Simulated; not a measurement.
InAg under changes of volume

One of the cells (20.797 Å³/atom); the others are scaled copies at fixed shape and fractional positions:

```
In Ag
1.0
     3.46479    0.00000    0.00000
     0.00000    3.46479    0.00000
     0.00000    0.00000    3.46479
In Ag
1 1
Direct
  0.50000 0.50000 0.50000
  0.00000 0.00000 0.00000
```

The cell comes from a database or a generator and needn't be the stable form of this composition.

| Item | Value |
| --- | --- |
| Program | unnamed code |
| Functional | PBEsol |
| Potentials or basis | built-in PAW |
| Cutoff | 420 eV (not typed: the program's choice for these potentials) |
| k mesh | 8 × 8 × 8 |
| Occupations | fermi-dirac, width 0.05 eV |
| Spin | no spin polarisation |

```tsv
volume (Å³/atom)	energy over the lowest point (meV/atom)	pressure (GPa)
19.549	2.55	1.8
19.965	0.00	0.1
20.381	1.65	-1.3
20.797	6.87	-2.6
21.213	15.13	-3.6
21.629	?	?
22.045	38.88	-5.4
```

Q: What does the run at 21.629 Å³/atom give?

A: Energy over the lowest point 25.92 meV/atom; pressure -4.6 GPa.

Worked out: A Birch-Murnaghan fit of order 3 (a polynomial in V^(-2/3)) to the other rows has its minimum at 20.00 Å³/atom with B0 = V·E''(V) = 77 GPa and B' = 6.7. It gives 25.93 meV/atom at 21.629 Å³/atom, against the run's 25.92, and -dE/dV = -4.6 GPa, against -4.6.

Energies are extrapolated to zero smearing.

Caveats: the PAW data sets come from PBE, with cores solved anew for the run's functional, which leaves a small shift of forces and pressure.

Cost: 7 timed runs behind this (PBEsol single point; inputs of 2 atoms) took 1.7 to 2.3 s of wall time each (median 1.8 s), on one thread of Intel Xeon at 2.3 GHz. Launch command: `dft run input.yaml --threads 1 --pin off --max-ram 3584MiB --backend cpu --events-out ev --progress --plain --runs-dir out`. The hosts were shared, and the program was a development build.
